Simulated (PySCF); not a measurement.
# GeH₃Cl: NMR shifts and electronic excitations in gas and solvents

Aim: compute the NMR shifts and electronic excitations of GeH₃Cl (`[Cl][GeH3]`), and see what a dielectric continuum does where one was used.

The runs use PySCF 2.14.0, with density-fitted response routines of our own; the level of theory stands in each step. All values are computed, except where a source is named. Atoms count from 0, in the outputs and in this text.

**The experiment to reproduce.**

From NIST CCCBDB Release 22 (SRD 101), experimental dipoles, for the gas: dipole moment 2.13 D.

The results are compared with them further down.

### 1 The starting structure

5 atoms, charge 0, multiplicity 1; geometry from: GFN2-xTB. The atoms were then displaced at random by about 0.01 Å, so the start is not that level's minimum.

Bonds of the start (Å): Cl0–Ge1 2.11, Ge1–H2 1.50, Ge1–H3 1.50, Ge1–H4 1.51.

### 2 Geometry optimisation at PBE0-D3(BJ)/def2-SVP

What the job is given:

```
{"job": {"xc": "PBE0", "basis": "def2-SVP", "d3": "d3bj", "grid": 1, "shake": 0.01, "kind": "geom"}, "charge": 0, "multiplicity": 1}
Cl     1.978530    -0.083690     0.111630
Ge    -0.128400    -0.000200    -0.012770
H     -0.719620    -0.544440     1.253210
H     -0.524360     1.429470    -0.204350
H     -0.572580    -0.835120    -1.185610
```

Started as:

```sh
$ OMP_NUM_THREADS=1 python probes_run.py task.json out
```

This one command runs all jobs of the session in turn.

The program printed:

```text
step   0  E = -2538.21049375  max force = 0.017998
step   1  E = -2538.21243731  max force = 0.005830
step   2  E = -2538.21269631  max force = 0.002394
step   3  E = -2538.21270758  max force = 0.000789
step   4  E = -2538.21270850  max force = 0.000146
optimisation converged
```

Run time: 16 s. Hardware: 1 thread of Intel Xeon at 2.50GHz, shared host; peak memory 0.3 GiB.

Step by step:

| step | energy from step 0 (eV) | largest force component (eV/Å) |
| --- | --- | --- |
| 0 | 0.0000 | 0.9255 |
| 1 | -0.0529 | 0.2998 |
| 2 | -0.0599 | 0.1231 |
| 3 | -0.0602 | 0.0406 |
| 4 | -0.0603 | 0.0075 |

Close pairs (by a distance rule), those that changed most:

| bond | before (Å) | after (Å) | change (Å) |
| --- | --- | --- | --- |
| Cl0–Ge1 | 2.112 | 2.163 | +0.051 |
| Ge1–H3 | 1.496 | 1.535 | +0.039 |
| Ge1–H2 | 1.499 | 1.534 | +0.035 |
| Ge1–H4 | 1.507 | 1.535 | +0.028 |

The next job starts from the end point, and lists it.

| at the end point | value |
| --- | --- |
| point group (found at 0.08 Å tolerance) | C3v |
| rotational constants (GHz, main isotopes) | 77.958, 4.274, 4.273 |
| dipole moment (D) | 1.96 |

### 3 Nuclear shieldings: PBE0/pcSseg-1 in acetonitrile

What the job is given:

```
{"job": {"kind": "nmr", "xc": "PBE0", "basis": "pcSseg-1", "solvent": "acetonitrile", "pop": true}, "charge": 0, "multiplicity": 1}
Cl     2.308092     0.070765     0.115619
Ge     0.155309     0.209214    -0.047208
H     -0.438160    -0.339918     1.256932
H     -0.197664     1.689464    -0.245209
H     -0.268475    -0.635160    -1.256445
```

Method: GIAO PBE0/pcSseg-1 NMR shielding, non-relativistic, IEF-PCM acetonitrile.

The program printed:

```text
coarse grid: 21152 points
cycle   1  E = -2538.3256666624  dE = -7.163e-01  |g| = 8.781e-01  |ddm| = 2.029e+00
cycle   2  E = -2538.3047265542  dE =  2.094e-02  |g| = 9.069e-01  |ddm| = 9.295e-01
cycle   3  E = -2538.3806172807  dE = -7.589e-02  |g| = 6.457e-02  |ddm| = 5.604e-01
cycle   4  E = -2538.3810818521  dE = -4.646e-04  |g| = 4.231e-03  |ddm| = 4.594e-02
cycle   5  E = -2538.3810861362  dE = -4.284e-06  |g| = 1.267e-03  |ddm| = 5.886e-03
final grid: 40904 points
cycle   6  E = -2538.3810664300  dE = -1.173e-07  |g| = 1.116e-03  |ddm| = 2.429e-03
cycle   7  E = -2538.3810664487  dE = -1.868e-08  |g| = 1.233e-03  |ddm| = 2.322e-03
cycle   8  E = -2538.3810667669  dE = -3.182e-07  |g| = 1.815e-04  |ddm| = 1.127e-03
cycle   9  E = -2538.3810667702  dE = -3.324e-09  |g| = 8.502e-06  |ddm| = 8.088e-05
cycle  10  E = -2538.3810667702  dE = -1.455e-11  |g| = 9.983e-07  |ddm| = 8.351e-06
converged SCF energy = -2538.3810667702

GIAO shielding tensors (ppm)
atom      isotropic    diamagn.    paramagn.     s11        s22        s33       span
  0 Cl    1069.445    1148.309     -78.865   1051.894   1078.070   1078.370     26.476
  1 Ge    1416.219    2755.687   -1339.468   1320.457   1321.235   1606.964    286.507
  2 H       25.967      27.288      -1.321     19.255     21.712     36.936     17.681
  3 H       25.965      27.132      -1.166     19.261     21.702     36.932     17.671
  4 H       25.966      27.261      -1.295     19.257     21.707     36.933     17.676
```

Run time: 10 s. Hardware: 1 thread of Intel Xeon at 2.50GHz, shared host; peak memory 0.4 GiB.

The references, computed at this level on geometries of the same kind, shield at (ppm): 1H TMS 31.24, 73Ge GeMe4 1329. Their shielding less the atom's gives the shift. The references are single molecules in the same continuum. Atoms listed in one row are averaged.

| atoms | environment | σ (ppm) | δ (ppm) |
| --- | --- | --- | --- |
| H2, H3, H4 | hydrogen on a germanium bonded to Cl | 25.97 | 5.27 |
| Cl0 | chlorine bonded to Ge | 1069 | – |
| Ge1 | germanium bonded to Cl, 3 H | 1416 | -87 |

Charges from the same density, by scheme (e):

| atoms | Mulliken | IAO | Hirshfeld | ESP fit |
| --- | --- | --- | --- | --- |
| Cl0 | -0.39 | -0.36 | -0.21 | -0.27 |
| Ge1 | 0.31 | 0.56 | 0.35 | 0.25 |

Mayer bond orders: Cl0–Ge1 0.88.

### 4 Nuclear shieldings: PBE0/pcSseg-1 in chloroform

What the job is given:

```
{"job": {"kind": "nmr", "xc": "PBE0", "basis": "pcSseg-1", "solvent": "chloroform", "pop": false}, "charge": 0, "multiplicity": 1}
Cl     2.308092     0.070765     0.115619
Ge     0.155309     0.209214    -0.047208
H     -0.438160    -0.339918     1.256932
H     -0.197664     1.689464    -0.245209
H     -0.268475    -0.635160    -1.256445
```

Method: GIAO PBE0/pcSseg-1 NMR shielding, non-relativistic, IEF-PCM chloroform.

The program printed:

```text
coarse grid: 21152 points
cycle   1  E = -2538.3240837221  dE = -7.148e-01  |g| = 8.791e-01  |ddm| = 2.029e+00
cycle   2  E = -2538.3011141686  dE =  2.297e-02  |g| = 9.130e-01  |ddm| = 9.421e-01
cycle   3  E = -2538.3797094398  dE = -7.860e-02  |g| = 6.650e-02  |ddm| = 5.748e-01
cycle   4  E = -2538.3802443839  dE = -5.349e-04  |g| = 6.290e-03  |ddm| = 5.159e-02
cycle   5  E = -2538.3802539668  dE = -9.583e-06  |g| = 1.568e-03  |ddm| = 8.197e-03
final grid: 40904 points
cycle   6  E = -2538.3802342397  dE = -8.274e-08  |g| = 1.464e-03  |ddm| = 3.118e-03
cycle   7  E = -2538.3802342335  dE =  6.218e-09  |g| = 1.541e-03  |ddm| = 3.146e-03
cycle   8  E = -2538.3802347971  dE = -5.636e-07  |g| = 2.215e-04  |ddm| = 1.591e-03
cycle   9  E = -2538.3802348006  dE = -3.515e-09  |g| = 1.117e-05  |ddm| = 8.184e-05
cycle  10  E = -2538.3802348007  dE = -2.956e-11  |g| = 1.539e-06  |ddm| = 1.055e-05
converged SCF energy = -2538.3802348007

GIAO shielding tensors (ppm)
atom      isotropic    diamagn.    paramagn.     s11        s22        s33       span
  0 Cl    1066.074    1148.203     -82.130   1049.066   1074.421   1074.734     25.668
  1 Ge    1417.884    2755.693   -1337.809   1322.175   1322.933   1608.544    286.369
  2 H       26.006      27.351      -1.345     19.295     21.746     36.976     17.681
  3 H       26.004      27.193      -1.188     19.303     21.737     36.974     17.671
  4 H       26.005      27.325      -1.320     19.298     21.742     36.974     17.676
```

It took 6.8 s on 1 thread of Intel Xeon at 2.50GHz, shared host; peak memory 0.4 GiB.

Key values: σ Cl0 1066, Ge1 1418, H2 26.01 ppm (means over like atoms).

### 5 TDDFT and polarisability: PBE0/def2-SVPD

What the job is given:

```
{"job": {"kind": "uv", "xc": "PBE0", "basis": "def2-SVPD", "dynamic": true, "nstates": 6, "ntriplets": 0}, "charge": 0, "multiplicity": 1}
Cl     2.308092     0.070765     0.115619
Ge     0.155309     0.209214    -0.047208
H     -0.438160    -0.339918     1.256932
H     -0.197664     1.689464    -0.245209
H     -0.268475    -0.635160    -1.256445
```

With the program's defaults for keys left out, this is: TDDFT PBE0/def2-SVPD, vertical, gas phase, core orbitals frozen in the response.

The program printed:

```text
coarse grid: 21152 points
cycle   1  E = -2538.1898974559  dE = -6.572e-01  |g| = 4.276e-01  |ddm| = 2.189e+00
cycle   2  E = -2538.1752774736  dE =  1.462e-02  |g| = 5.209e-01  |ddm| = 8.193e-01
cycle   3  E = -2538.2194373202  dE = -4.416e-02  |g| = 1.345e-02  |ddm| = 4.839e-01
cycle   4  E = -2538.2194725070  dE = -3.519e-05  |g| = 8.428e-03  |ddm| = 3.008e-02
cycle   5  E = -2538.2194924097  dE = -1.990e-05  |g| = 6.636e-04  |ddm| = 1.045e-02
cycle   6  E = -2538.2194925254  dE = -1.157e-07  |g| = 2.236e-04  |ddm| = 1.332e-03
final grid: 40904 points
cycle   7  E = -2538.2194717452  dE = -8.335e-09  |g| = 2.013e-04  |ddm| = 7.721e-04
cycle   8  E = -2538.2194717478  dE = -2.596e-09  |g| = 1.826e-04  |ddm| = 5.255e-04
cycle   9  E = -2538.2194717560  dE = -8.155e-09  |g| = 1.830e-05  |ddm| = 2.412e-04
cycle  10  E = -2538.2194717560  dE = -6.366e-12  |g| = 1.026e-06  |ddm| = 1.320e-05
converged SCF energy = -2538.2194717560

Static polarisability (au): isotropic 46.264, principal 42.329 42.330 54.134

Singlet excitations
state   eV       nm        f      main configurations
  1   6.7199    184.5   0.01695   H->L 0.97
  2   6.7209    184.5   0.01702   H-1->L 0.97
  3   7.7647    159.7   0.00576   H->L+1 0.98
  4   7.7654    159.7   0.00574   H-1->L+1 0.98
  5   8.4823    146.2   0.00000   H->L+3 0.46, H-1->L+2 0.46
  6   8.5994    144.2   0.00290   H-2->L 0.91
```

Wall time 8.4 s (1 thread of Intel Xeon at 2.50GHz, shared host); peak memory 0.4 GiB.

The orbitals next to the gap, with their largest atomic shares:

| orbital | eV | atoms |
| --- | --- | --- |
| HOMO−3 | -10.70 | Ge1 37 %, H2 25 %, Cl0 23 % |
| HOMO−2 | -10.70 | Ge1 37 %, Cl0 23 %, H3 20 % |
| HOMO−1 | -8.85 | Cl0 72 %, Ge1 14 %, H3 9 % |
| HOMO | -8.85 | Cl0 72 %, Ge1 14 %, H2 8 % |
| LUMO | -0.65 | Ge1 39 %, Cl0 29 %, H3 10 % |
| LUMO+1 | 0.09 | Ge1 52 %, H2 12 %, H4 12 % |
| LUMO+2 | 1.05 | Ge1 55 %, H3 14 %, H2 12 % |

With each of the 6 states as a Gaussian band of 0.4 eV half-width at 1/e, the curve within the window shown has maxima at 184 nm (ε 1,400), 159 nm (ε 470) L/(mol cm). Beyond the last state computed it falls off for lack of states. The curve at chosen wavelengths:

```json
{"nm": "139", "ε (L/mol/cm)": "67"}
{"nm": "142", "ε (L/mol/cm)": "110"}
{"nm": "144", "ε (L/mol/cm)": "124"}
{"nm": "147", "ε (L/mol/cm)": "128"}
{"nm": "149", "ε (L/mol/cm)": "144"}
{"nm": "152", "ε (L/mol/cm)": "225"}
{"nm": "154", "ε (L/mol/cm)": "312"}
{"nm": "157", "ε (L/mol/cm)": "433"}
{"nm": "159", "ε (L/mol/cm)": "468"}
{"nm": "162", "ε (L/mol/cm)": "429"}
{"nm": "164", "ε (L/mol/cm)": "364"}
{"nm": "167", "ε (L/mol/cm)": "282"}
{"nm": "169", "ε (L/mol/cm)": "280"}
{"nm": "172", "ε (L/mol/cm)": "397"}
{"nm": "174", "ε (L/mol/cm)": "559"}
{"nm": "177", "ε (L/mol/cm)": "878"}
{"nm": "179", "ε (L/mol/cm)": "1093"}
{"nm": "182", "ε (L/mol/cm)": "1323"}
{"nm": "184", "ε (L/mol/cm)": "1376"}
{"nm": "187", "ε (L/mol/cm)": "1290"}
{"nm": "189", "ε (L/mol/cm)": "1145"}
{"nm": "192", "ε (L/mol/cm)": "862"}
{"nm": "194", "ε (L/mol/cm)": "668"}
{"nm": "197", "ε (L/mol/cm)": "417"}
{"nm": "199", "ε (L/mol/cm)": "288"}
{"nm": "202", "ε (L/mol/cm)": "154"}
```

Ground-state properties from the same run:

| property | computed | measured |
| --- | --- | --- |
| dipole moment (D) | 2.08 | 2.13 |
| polarisability (Å³) | 6.86 | – |
| HOMO–LUMO gap (eV) | 8.20 | – |
| −ε(HOMO) (eV) | 8.85 | – |
| C6 with itself (au) | 767 | – |

Measured: gas; NIST CCCBDB Release 22 (SRD 101), experimental dipoles.

### 6 Excited states and response: PBE0/def2-SVPD in acetonitrile

What the job is given:

```
{"job": {"kind": "uv", "xc": "PBE0", "basis": "def2-SVPD", "solvent": "acetonitrile", "nstates": 6, "ntriplets": 0}, "charge": 0, "multiplicity": 1}
Cl     2.308092     0.070765     0.115619
Ge     0.155309     0.209214    -0.047208
H     -0.438160    -0.339918     1.256932
H     -0.197664     1.689464    -0.245209
H     -0.268475    -0.635160    -1.256445
```

Level: TDDFT PBE0/def2-SVPD, vertical, IEF-PCM acetonitrile (non-equilibrium linear response), core orbitals frozen in the response.

The program printed:

```text
coarse grid: 21152 points
cycle   1  E = -2538.1959953772  dE = -6.631e-01  |g| = 4.201e-01  |ddm| = 2.189e+00
cycle   2  E = -2538.1890606563  dE =  6.935e-03  |g| = 4.864e-01  |ddm| = 7.620e-01
cycle   3  E = -2538.2225419047  dE = -3.348e-02  |g| = 4.281e-03  |ddm| = 4.263e-01
cycle   4  E = -2538.2225477568  dE = -5.852e-06  |g| = 2.350e-03  |ddm| = 2.230e-02
final grid: 40904 points
cycle   5  E = -2538.2225271690  dE = -3.663e-07  |g| = 2.059e-03  |ddm| = 6.457e-03
cycle   6  E = -2538.2225272210  dE = -5.201e-08  |g| = 2.065e-03  |ddm| = 5.739e-03
cycle   7  E = -2538.2225283008  dE = -1.080e-06  |g| = 1.829e-04  |ddm| = 2.772e-03
cycle   8  E = -2538.2225283048  dE = -4.009e-09  |g| = 2.095e-05  |ddm| = 1.478e-04
cycle   9  E = -2538.2225283049  dE = -6.548e-11  |g| = 2.367e-06  |ddm| = 2.414e-05
converged SCF energy = -2538.2225283049

Static polarisability (au): isotropic 61.587, principal 57.448 57.465 69.849

Singlet excitations
state   eV       nm        f      main configurations
  1   6.9201    179.2   0.02414   H->L 0.98
  2   6.9209    179.1   0.02425   H-1->L 0.98
  3   7.9653    155.7   0.01562   H->L+1 0.98
  4   7.9659    155.6   0.01561   H-1->L+1 0.98
  5   8.5989    144.2   0.00027   H-2->L 0.95
  6   8.6000    144.2   0.00026   H-3->L 0.95
```

Wall time 7.8 s (1 thread of Intel Xeon at 2.50GHz, shared host); peak memory 0.4 GiB.

This run: HOMO -8.89 eV, LUMO -0.46 eV; lowest singlet 6.92 eV.

### 7 Ultraviolet spectrum: PBE0/def2-SVPD in chloroform

What the job is given:

```
{"job": {"kind": "uv", "xc": "PBE0", "basis": "def2-SVPD", "solvent": "chloroform", "nstates": 6, "ntriplets": 0}, "charge": 0, "multiplicity": 1}
Cl     2.308092     0.070765     0.115619
Ge     0.155309     0.209214    -0.047208
H     -0.438160    -0.339918     1.256932
H     -0.197664     1.689464    -0.245209
H     -0.268475    -0.635160    -1.256445
```

With the program's defaults for keys left out, this is: TDDFT PBE0/def2-SVPD, vertical, IEF-PCM chloroform (non-equilibrium linear response), core orbitals frozen in the response.

The program printed:

```text
coarse grid: 21152 points
cycle   1  E = -2538.1945559445  dE = -6.617e-01  |g| = 4.216e-01  |ddm| = 2.189e+00
cycle   2  E = -2538.1863216409  dE =  8.234e-03  |g| = 4.930e-01  |ddm| = 7.731e-01
cycle   3  E = -2538.2217144722  dE = -3.539e-02  |g| = 4.319e-03  |ddm| = 4.377e-01
cycle   4  E = -2538.2217210452  dE = -6.573e-06  |g| = 2.055e-03  |ddm| = 2.198e-02
final grid: 40904 points
cycle   5  E = -2538.2217007715  dE = -6.397e-07  |g| = 1.444e-03  |ddm| = 4.835e-03
cycle   6  E = -2538.2217010121  dE = -2.406e-07  |g| = 1.083e-03  |ddm| = 3.194e-03
cycle   7  E = -2538.2217013093  dE = -2.972e-07  |g| = 3.099e-05  |ddm| = 1.396e-03
cycle   8  E = -2538.2217013096  dE = -2.947e-10  |g| = 7.655e-06  |ddm| = 5.597e-05
converged SCF energy = -2538.2217013096

Static polarisability (au): isotropic 56.772, principal 52.450 52.463 65.402

Singlet excitations
state   eV       nm        f      main configurations
  1   6.8632    180.7   0.02483   H->L 0.98
  2   6.8641    180.6   0.02494   H-1->L 0.98
  3   7.9036    156.9   0.01508   H->L+1 0.98
  4   7.9043    156.9   0.01506   H-1->L+1 0.98
  5   8.5827    144.5   0.00103   H-2->L 0.94
  6   8.5837    144.4   0.00102   H-3->L 0.94
```

Run time: 7.6 s. Hardware: 1 thread of Intel Xeon at 2.50GHz, shared host; peak memory 0.4 GiB.

Key values: HOMO -8.87 eV, LUMO -0.50 eV; lowest singlet 6.86 eV.

### 8 Side by side: NMR shifts

Isotropic shieldings (ppm), means over like atoms, with basis size and wall time:

| run | H2 | Cl0 | Ge1 | functions | time |
| --- | --- | --- | --- | --- | --- |
| PBE0/pcSseg-1 in acetonitrile | 25.97 | 1069 | 1416 | 80 | 10 s |
| PBE0/pcSseg-1 in chloroform | 26.01 | 1066 | 1418 | 80 | 6.8 s |

The continuum's effect on the ground state:

| solvent | ε | polarisation energy (Eh) | μ (D) |
| --- | --- | --- | --- |
| chloroform | 4.71 | -0.0026 | 2.67 |
| acetonitrile | 35.69 | -0.0038 | 2.84 |

### 9 Comparing the runs: electronic excitations

Excitations and ground-state properties, with basis size and wall time:

| run | lowest singlet (eV) | brightest (eV) | f | gap (eV) | α (Å³) | μ (D) | functions | time |
| --- | --- | --- | --- | --- | --- | --- | --- | --- |
| PBE0/def2-SVPD | 6.72 | 6.72 | 0.017 | 8.20 | 6.86 | 2.08 | 89 | 8.4 s |
| PBE0/def2-SVPD in acetonitrile | 6.92 | 6.92 | 0.024 | 8.43 | 9.13 | 2.76 | 89 | 7.8 s |
| PBE0/def2-SVPD in chloroform | 6.86 | 6.86 | 0.025 | 8.37 | 8.41 | 2.57 | 89 | 7.6 s |

The continuum's effect on the ground state:

| solvent | ε | polarisation energy (Eh) | μ (D) |
| --- | --- | --- | --- |
| chloroform | 4.71 | -0.0026 | 2.57 |
| acetonitrile | 35.69 | -0.0038 | 2.76 |

### 10 Summary of results

| quantity | value |
| --- | --- |
| point group | C3v |
| rotational constants (main isotopes) | 77.96, 4.27, 4.27 GHz |
| 1H shifts against TMS (PBE0/pcSseg-1, acetonitrile, means over atoms taken as alike) | 5.27 ppm |
| 73Ge shifts against GeMe4 (PBE0/pcSseg-1, acetonitrile) | -87 ppm |
| shieldings of Cl (PBE0/pcSseg-1, acetonitrile) | Cl0 1069.4 ppm |
| lowest singlet (PBE0/def2-SVPD) | 6.72 eV (185 nm), f = 0.017 |
| brightest single state of those computed | state 2, 6.72 eV, f = 0.017 |
| range of the shielding of Cl0 | 1066 to 1069 ppm |
| range of the lowest singlet | 6.72 to 6.92 eV |

**Reading.** The start of the PBE0/def2-SVP relaxation was shaken at random by about 0.01 Å, so part of the energy gained, and of the first lengths quoted, undoes that. The optimisation took 4 steps and gained 0.060 eV; among the close pairs (by a distance rule), Cl0–Ge1 changed most, from 2.112 to 2.163 Å. At PBE0/pcSseg-1: Shielding is most anisotropic at Ge1 (span 287 ppm, paramagnetic term -1339 ppm). The lowest singlet, at 6.72 eV, is HOMO→LUMO 0.97 and is weak; of the 6 states computed, the strongest absorption comes from states 1 to 2 together at 6.72 eV. The dipole moment, 2.08 D, compares with 2.13 D measured. In ppm, Cl0 moves most: its shielding spreads over 3 ppm, from 1066 (PBE0/pcSseg-1 in chloroform) to 1069 (PBE0/pcSseg-1 in acetonitrile). The continuum holds electrostatics alone: no hydrogen bonds to the solvent, and the gas-phase geometry is kept. The lowest singlet runs from 6.72 eV (PBE0/def2-SVPD) to 6.92 eV (PBE0/def2-SVPD in acetonitrile), while the orbital gap spans 8.20 to 8.43 eV. The lowest state need not be the same one in every run. Spin-orbit coupling is left out, which matters for shieldings and couplings at and beside the heavy atoms.
